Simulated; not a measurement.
# Li2S, Li53S27 defect cell, Li55S27 defect cell: relaxing cell and atoms, single point and relaxing the atoms, part 4 of 4

The task, for Li2S, Li53S27 defect cell, Li55S27 defect cell: 5 runs in a chain (relaxing cell and atoms, single point and relaxing the atoms).

DFT PBE, scalar-relativistic, plane waves, PAW.

## (6) Relaxing the atoms: Li55S27 defect cell, charge +1

The COD entry's cell or inner coordinates are ideal or old and differ from later refinements, so a difference from it is no clean test against experiment.

It takes the final geometry of step 3: Li added.

The input, input.yaml:

```yaml
crystal:
  lattice:
    - [0.0, 8.558447812, 8.558447812]
    - [8.558447812, 0.0, 8.558447812]
    - [8.558447812, 8.558447812, 0.0]
  atoms:
    - { symbol: Li, position: [0.0833333333, 0.0833333333, 0.0833333333] }
    - { symbol: Li, position: [0.0833333333, 0.0833333333, 0.4166666667] }
    - { symbol: Li, position: [0.0833333333, 0.0833333333, 0.75] }
    - { symbol: Li, position: [0.0833333333, 0.4166666667, 0.0833333333] }
    - { symbol: Li, position: [0.0833333333, 0.4166666667, 0.4166666667] }
    - { symbol: Li, position: [0.0833333333, 0.4166666667, 0.75] }
    - { symbol: Li, position: [0.0833333333, 0.75, 0.0833333333] }
    - { symbol: Li, position: [0.0833333333, 0.75, 0.4166666667] }
    - { symbol: Li, position: [0.0833333333, 0.75, 0.75] }
    - { symbol: Li, position: [0.4166666667, 0.0833333333, 0.0833333333] }
    - { symbol: Li, position: [0.4166666667, 0.0833333333, 0.4166666667] }
    - { symbol: Li, position: [0.4166666667, 0.0833333333, 0.75] }
    - { symbol: Li, position: [0.4166666667, 0.4166666667, 0.0833333333] }
    - { symbol: Li, position: [0.4166666667, 0.4166666667, 0.4166666667] }
    - { symbol: Li, position: [0.4166666667, 0.4166666667, 0.75] }
    - { symbol: Li, position: [0.4166666667, 0.75, 0.0833333333] }
    - { symbol: Li, position: [0.4166666667, 0.75, 0.4166666667] }
    - { symbol: Li, position: [0.4166666667, 0.75, 0.75] }
    - { symbol: Li, position: [0.75, 0.0833333333, 0.0833333333] }
    - { symbol: Li, position: [0.75, 0.0833333333, 0.4166666667] }
    - { symbol: Li, position: [0.75, 0.0833333333, 0.75] }
    - { symbol: Li, position: [0.75, 0.4166666667, 0.0833333333] }
    - { symbol: Li, position: [0.75, 0.4166666667, 0.4166666667] }
    - { symbol: Li, position: [0.75, 0.4166666667, 0.75] }
    - { symbol: Li, position: [0.75, 0.75, 0.0833333333] }
    - { symbol: Li, position: [0.75, 0.75, 0.4166666667] }
    - { symbol: Li, position: [0.75, 0.75, 0.75] }
    - { symbol: Li, position: [0.25, 0.25, 0.25] }
    - { symbol: Li, position: [0.25, 0.25, 0.5833333333] }
    - { symbol: Li, position: [0.25, 0.25, 0.9166666667] }
    - { symbol: Li, position: [0.25, 0.5833333333, 0.25] }
    - { symbol: Li, position: [0.25, 0.5833333333, 0.5833333333] }
    - { symbol: Li, position: [0.25, 0.5833333333, 0.9166666667] }
    - { symbol: Li, position: [0.25, 0.9166666667, 0.25] }
    - { symbol: Li, position: [0.25, 0.9166666667, 0.5833333333] }
    - { symbol: Li, position: [0.25, 0.9166666667, 0.9166666667] }
    - { symbol: Li, position: [0.5833333333, 0.25, 0.25] }
    - { symbol: Li, position: [0.5833333333, 0.25, 0.5833333333] }
    - { symbol: Li, position: [0.5833333333, 0.25, 0.9166666667] }
    - { symbol: Li, position: [0.5833333333, 0.5833333333, 0.25] }
    - { symbol: Li, position: [0.5833333333, 0.5833333333, 0.5833333333] }
    - { symbol: Li, position: [0.5833333333, 0.5833333333, 0.9166666667] }
    - { symbol: Li, position: [0.5833333333, 0.9166666667, 0.25] }
    - { symbol: Li, position: [0.5833333333, 0.9166666667, 0.5833333333] }
    - { symbol: Li, position: [0.5833333333, 0.9166666667, 0.9166666667] }
    - { symbol: Li, position: [0.9166666667, 0.25, 0.25] }
    - { symbol: Li, position: [0.9166666667, 0.25, 0.5833333333] }
    - { symbol: Li, position: [0.9166666667, 0.25, 0.9166666667] }
    - { symbol: Li, position: [0.9166666667, 0.5833333333, 0.25] }
    - { symbol: Li, position: [0.9166666667, 0.5833333333, 0.5833333333] }
    - { symbol: Li, position: [0.9166666667, 0.5833333333, 0.9166666667] }
    - { symbol: Li, position: [0.9166666667, 0.9166666667, 0.25] }
    - { symbol: Li, position: [0.9166666667, 0.9166666667, 0.5833333333] }
    - { symbol: Li, position: [0.9166666667, 0.9166666667, 0.9166666667] }
    - { symbol: S, position: [0.3333333333, 0.3333333333, 0.3333333333] }
    - { symbol: S, position: [0.3333333333, 0.3333333333, 0.6666666667] }
    - { symbol: S, position: [0.3333333333, 0.3333333333, 0.0] }
    - { symbol: S, position: [0.3333333333, 0.6666666667, 0.3333333333] }
    - { symbol: S, position: [0.3333333333, 0.6666666667, 0.6666666667] }
    - { symbol: S, position: [0.3333333333, 0.6666666667, 0.0] }
    - { symbol: S, position: [0.3333333333, 0.0, 0.3333333333] }
    - { symbol: S, position: [0.3333333333, 0.0, 0.6666666667] }
    - { symbol: S, position: [0.3333333333, 0.0, 0.0] }
    - { symbol: S, position: [0.6666666667, 0.3333333333, 0.3333333333] }
    - { symbol: S, position: [0.6666666667, 0.3333333333, 0.6666666667] }
    - { symbol: S, position: [0.6666666667, 0.3333333333, 0.0] }
    - { symbol: S, position: [0.6666666667, 0.6666666667, 0.3333333333] }
    - { symbol: S, position: [0.6666666667, 0.6666666667, 0.6666666667] }
    - { symbol: S, position: [0.6666666667, 0.6666666667, 0.0] }
    - { symbol: S, position: [0.6666666667, 0.0, 0.3333333333] }
    - { symbol: S, position: [0.6666666667, 0.0, 0.6666666667] }
    - { symbol: S, position: [0.6666666667, 0.0, 0.0] }
    - { symbol: S, position: [0.0, 0.3333333333, 0.3333333333] }
    - { symbol: S, position: [0.0, 0.3333333333, 0.6666666667] }
    - { symbol: S, position: [0.0, 0.3333333333, 0.0] }
    - { symbol: S, position: [0.0, 0.6666666667, 0.3333333333] }
    - { symbol: S, position: [0.0, 0.6666666667, 0.6666666667] }
    - { symbol: S, position: [0.0, 0.6666666667, 0.0] }
    - { symbol: S, position: [0.0, 0.0, 0.3333333333] }
    - { symbol: S, position: [0.0, 0.0, 0.6666666667] }
    - { symbol: S, position: [0.0, 0.0, 0.0] }
    - { symbol: Li, position: [0.1666666667, 0.1666666667, 0.1666666667] }
total_charge: 1
scf:
  occupations: { method: gaussian, width: 0.02 }
output:
  forces: true
  stress: false
  eigenvalues: true
hamiltonian:
  xc: pbe
kpoints:
  mp_grid: { grid: [1, 1, 1] }
relax:
  f_tol: 0.02
  adjacent_minimum: "off"
```

The run is started by

```bash
> dft run input.yaml --threads 4 --pin off --max-ram 12288MiB --backend cpu --events-out ev --progress --plain --runs-dir out
```

The program printed:

```text
Warning: RAYON_NUM_THREADS=4 ignored (pool sized by the plan → 4); use --threads N
Engine: dft, x86_64-unknown-linux-gnu
Pseudopotentials: kind: paw
Pseudopotential: Li, paw, valence charge 3, recommended cutoff 420 eV (normal), Li.paw
Pseudopotential: S, paw, valence charge 6, recommended cutoff 420 eV (normal), S.paw
Functional definition: PBE
  parameter kappa = 0.804
  parameter beta = 0.06672455060314922
  exchange = pbe_x(kappa = kappa, mu = beta*pi^2/3)
  correlation = pbe_c(beta = beta)
Crystal: 82 atoms, lattice volume = 1253.762 Å³
Basis set: ecut = 420 eV, 24357 PW (Γ), exchange–correlation on 162×162×162 points (8 copies of the dense FFT grid, shifted against one another)
Bands: 245, of which v1, the nominal top of the filled ones, is band 163 counted from 1 (162 counted from 0)
Symmetry: 48 space group operations
Space group: Fm-3m (ITA 225), of the structure as read, at distance tolerance 1.1e-4 Å
k-points: 1
Non-local potential: Li, projectors of the file, l = 0: 3, l = 1: 2, l = 2: 1
Non-local potential: S, projectors of the file, l = 0: 2, l = 1: 2, l = 2: 2
PAW form: soft (Blöchl's): semilocal exchange-correlation on the pseudo side does not see the compensation charge
PAW one-centre angular grid: Li, 110 points (default); XC on 64 Gauss nodes
PAW one-centre angular grid: S, 110 points (default); XC on 64 Gauss nodes
Initial density: superposition of atomic densities (neutral atoms scaled as one to the charged cell's electrons: chi_scale 0, normalization atom), corrected by the library's trained network
Initial wavefunctions: pseudopotential atomic-orbital guess
Functional: x = pbe(κ = 0.804, μ = 0.2195149727645171), c = pbe(β = 0.06672455060314922)
SCF iter   1: F=—  HF=-35725.660153 eV  |F-HF|=—  |Δ(HF+E_count)|=         —  Δρ=2.65e-3  dr2=1.19e-1  ethr=1.77e-3  ⟨swp⟩=7.0  Hψ=1152  notcnv=0  defer=49
preconditioner: auto → Resta (q_TF=auto, 2.180 Å⁻¹)  ε∞=3.2  [insulator: Δε(μ)=3.653 eV  Ē_g=10.378 eV  σ=0.020 eV  W_gap=1.00  n_scr=228 (ndim 8)  ℏωp=15.4 eV  f_vac=0.000  D(μ)=0.00/eV (n_scr^D=0)  ε∞_Penn≈3.2]
SCF iter   2: F=—  HF=-35725.609749 eV  |F-HF|=—  |Δ(HF+E_count)|=   5.04e-2  Δρ=1.13e-3  dr2=1.89e-2  ethr=3.65e-5  ⟨swp⟩=2.0  Hψ=395  notcnv=0  defer=74
SCF iter   3: F=—  HF=-35725.609589 eV  |F-HF|=—  |Δ(HF+E_count)|=   1.61e-4  Δρ=3.61e-4  dr2=2.37e-3  ethr=5.78e-6  ⟨swp⟩=2.0  Hψ=252  notcnv=0  defer=74
SCF iter   4: F=—  HF=-35725.607010 eV  |F-HF|=—  |Δ(HF+E_count)|=   2.58e-3  Δρ=8.43e-5  dr2=1.62e-4  ethr=7.28e-7  ⟨swp⟩=2.0  Hψ=243  notcnv=0  defer=74
SCF iter   5: F=—  HF=-35725.607178 eV  |F-HF|=—  |Δ(HF+E_count)|=   1.67e-4  Δρ=3.33e-5  dr2=1.75e-5  ethr=4.97e-8  ⟨swp⟩=2.0  Hψ=251  notcnv=0  defer=74
SCF iter   6: F=-35725.607213 eV  HF=-35725.607212 eV  |F-HF|=7.82e-7  |Δ(HF+E_count)|=   3.42e-5  Δρ=5.66e-6  dr2=6.80e-7  ethr=3.07e-9  ⟨swp⟩=24.0  Hψ=1608  notcnv=0
SCF 1 converged in 6 iterations: F = -35725.607213 eV  dr2 = 6.80e-7
relax step   1: F+E_penalty+E_count = -35725.60721251 eV  Δ(F+E_penalty+E_count) = +0.000e0 eV  max|allowed force component| = 8.424e-1 eV/Å  Δτ_max = 0.0000 Å  (6 SCF iters, dr2 threshold 1.00e-5 eV, accepted)
[... 10 lines left out ...]
relax step   2: F+E_penalty+E_count = -35726.20321709 eV  Δ(F+E_penalty+E_count) = -5.960e-1 eV  max|allowed force component| = 1.800e-1 eV/Å  Δτ_max = 0.1814 Å  (5 SCF iters, dr2 threshold 4.44e-5 eV, accepted)
[... 14 lines left out ...]
relax step   4: F+E_penalty+E_count = -35726.28568288 eV  Δ(F+E_penalty+E_count) = -4.614e-7 eV  max|allowed force component| = 1.776e-2 eV/Å  Δτ_max = 0.0000 Å  (3 SCF iters, accepted)
SCF converged after 3 iterations
Free energy (F): -35726.285683 eV
Harris-Foulkes:  -35726.285683 eV  (|F-HF|=1.99e-8)
Internal energy: -35726.285683 eV  (E = F + TS)
E sigma→0 (E₀):  -35726.285683 eV
Fermi energy:    4.454548 eV
--- Per-component energies (eV) ---
  E_band       = -4870.300751
  E_kinetic    = 4142.803347
  E_local      = -10075.190032  (includes V_loc(G=0)·N_el)
  E_nonlocal   = -1063.286917
  E_hartree    = 3067.213024
[... 129 lines left out ...]
    - { symbol: Li, position: [0.2496191814854917, 0.5837141518478415, 0.24961918148549173] }
    - { symbol: Li, position: [0.24961918148549167, 0.5837141518478415, 0.5837141518478415] }
    - { symbol: Li, position: [0.24952075562190684, 0.5851013269536463, 0.9160222920455567] }
    - { symbol: Li, position: [0.2547362058022966, 0.9024580492597767, 0.2547362058022966] }
    - { symbol: Li, position: [0.24952075562190684, 0.9160222920455567, 0.5851013269536464] }
    - { symbol: Li, position: [0.2495207556219068, 0.9160222920455567, 0.9160222920455569] }
    - { symbol: Li, position: [0.5837141518478415, 0.2496191814854917, 0.24961918148549173] }
    - { symbol: Li, position: [0.5837141518478415, 0.24961918148549167, 0.5837141518478415] }
    - { symbol: Li, position: [0.5851013269536463, 0.24952075562190684, 0.9160222920455567] }
    - { symbol: Li, position: [0.5837141518478415, 0.5837141518478415, 0.24961918148549167] }
    - { symbol: Li, position: [0.5835344042229933, 0.5835344042229933, 0.5835344042229933] }
    - { symbol: Li, position: [0.5835344042229933, 0.5835344042229933, 0.9160634539976864] }
    - { symbol: Li, position: [0.5851013269536463, 0.9160222920455567, 0.2495207556219069] }
    - { symbol: Li, position: [0.5835344042229933, 0.9160634539976864, 0.5835344042229932] }
    - { symbol: Li, position: [0.5851013269536463, 0.9160222920455567, 0.9160222920455569] }
    - { symbol: Li, position: [0.9024580492597767, 0.2547362058022966, 0.2547362058022966] }
    - { symbol: Li, position: [0.9160222920455567, 0.24952075562190684, 0.5851013269536464] }
    - { symbol: Li, position: [0.9160222920455567, 0.2495207556219068, 0.9160222920455569] }
    - { symbol: Li, position: [0.9160222920455567, 0.5851013269536463, 0.2495207556219069] }
    - { symbol: Li, position: [0.9160634539976864, 0.5835344042229933, 0.5835344042229932] }
    - { symbol: Li, position: [0.9160222920455567, 0.5851013269536463, 0.9160222920455569] }
    - { symbol: Li, position: [0.9160222920455567, 0.9160222920455567, 0.2495207556219068] }
    - { symbol: Li, position: [0.9160222920455567, 0.9160222920455567, 0.5851013269536463] }
    - { symbol: Li, position: [0.9166666666666665, 0.9166666666666665, 0.9166666666666665] }
    - { symbol: S, position: [0.3341417732461439, 0.3341417732461439, 0.3341417732461439] }
    - { symbol: S, position: [0.3341417732461439, 0.3341417732461439, 0.664241346928235] }
    - { symbol: S, position: [0.32802234097787775, 0.32802234097787775, 0.005310992355455513] }
    - { symbol: S, position: [0.3341417732461439, 0.664241346928235, 0.3341417732461439] }
    - { symbol: S, position: [0.3333291154774962, 0.6666666666666665, 0.6666666666666666] }
    - { symbol: S, position: [0.33332911547749616, 0.6666666666666665, 4.2178558371519514e-6] }
    - { symbol: S, position: [0.32802234097787775, 0.005310992355455513, 0.32802234097787775] }
    - { symbol: S, position: [0.33332911547749616, 4.21785583709644e-6, 0.6666666666666666] }
    - { symbol: S, position: [0.32802234097787775, 0.0053109923554555405, 0.0053109923554555405] }
    - { symbol: S, position: [0.664241346928235, 0.3341417732461439, 0.3341417732461439] }
    - { symbol: S, position: [0.6666666666666665, 0.3333291154774962, 0.6666666666666666] }
    - { symbol: S, position: [0.6666666666666665, 0.33332911547749616, 4.2178558371519514e-6] }
    - { symbol: S, position: [0.6666666666666665, 0.6666666666666665, 0.3333291154774962] }
    - { symbol: S, position: [0.6666666666666665, 0.6666666666666665, 0.6666666666666665] }
    - { symbol: S, position: [0.6666666666666665, 0.6666666666666665, 4.2178558371519514e-6] }
    - { symbol: S, position: [0.6666666666666665, 4.21785583709644e-6, 0.33332911547749616] }
    - { symbol: S, position: [0.6666666666666665, 4.2178558371519514e-6, 0.6666666666666665] }
    - { symbol: S, position: [0.6690919864050984, -0.000808439912810599, -0.000808439912810599] }
    - { symbol: S, position: [0.005310992355455513, 0.32802234097787775, 0.32802234097787775] }
    - { symbol: S, position: [4.21785583709644e-6, 0.33332911547749616, 0.6666666666666666] }
    - { symbol: S, position: [0.0053109923554555405, 0.32802234097787775, 0.0053109923554555405] }
    - { symbol: S, position: [4.21785583709644e-6, 0.6666666666666665, 0.33332911547749616] }
    - { symbol: S, position: [4.2178558371519514e-6, 0.6666666666666665, 0.6666666666666665] }
    - { symbol: S, position: [-0.000808439912810599, 0.6690919864050984, -0.000808439912810599] }
    - { symbol: S, position: [0.005310992355455544, 0.005310992355455544, 0.3280223409778777] }
    - { symbol: S, position: [-0.0008084399128105925, -0.0008084399128105925, 0.6690919864050983] }
    - { symbol: S, position: [-0.0008084399128105919, -0.0008084399128105936, -0.0008084399128105932] }
    - { symbol: Li, position: [0.16666666666666663, 0.16666666666666663, 0.16666666666666663] }
```

Wall time 14 s (4 threads of Intel Xeon 6975P-C (Granite Rapids), shared host); peak memory 1.3 GiB.

Relaxation path:

```
step  energy from step 1 (eV/cell)  largest force component (eV/Å)
   1                        0.0000                          0.8424
   2                       -0.5960                          0.1800
   3                       -0.6785                          0.0177
   4                       -0.6785                          0.0178
```

Step 1 is the start.

## (7) The runs side by side

This closing draws on all 4 parts.

| step | system | set | k mesh | energy above the lowest (eV) | gap on the mesh (eV) | time |
| --- | --- | --- | --- | --- | --- | --- |
| 2 | Li2S | A | 8×8×8 | n/a | 3.39 | 0.85 s |
| 3 | Li2S | B | 1×1×1 | n/a | 4.12 | 2.5 s |
| 4 | Li53S27 defect cell | C | 1×1×1 | 0.000 | 4.03 | 16 s |
| 5 | Li53S27 defect cell | C | 1×1×1 | 0.289 | 4.00 | 17 s |
| 6 | Li55S27 defect cell | D | 1×1×1 | n/a | 4.10 | 14 s |

Energies compare only among runs of one formula, size, charge, level and basis; each such set counts from its lowest member. The letters name the sets, whose settings differ as the inputs show.

| quantity | value |
| --- | --- |
| relaxed cell, step 2 (conventional) | a = 5.706 Å, b = 5.706 Å, c = 5.706 Å, α = 90.00°, β = 90.00°, γ = 90.00° |

In words: The values hold for the settings typed; their convergence was not tested in this session.

These are semilocal Kohn-Sham gaps, which aren't the measured quantity. Such gaps usually fall short of the measured ones.
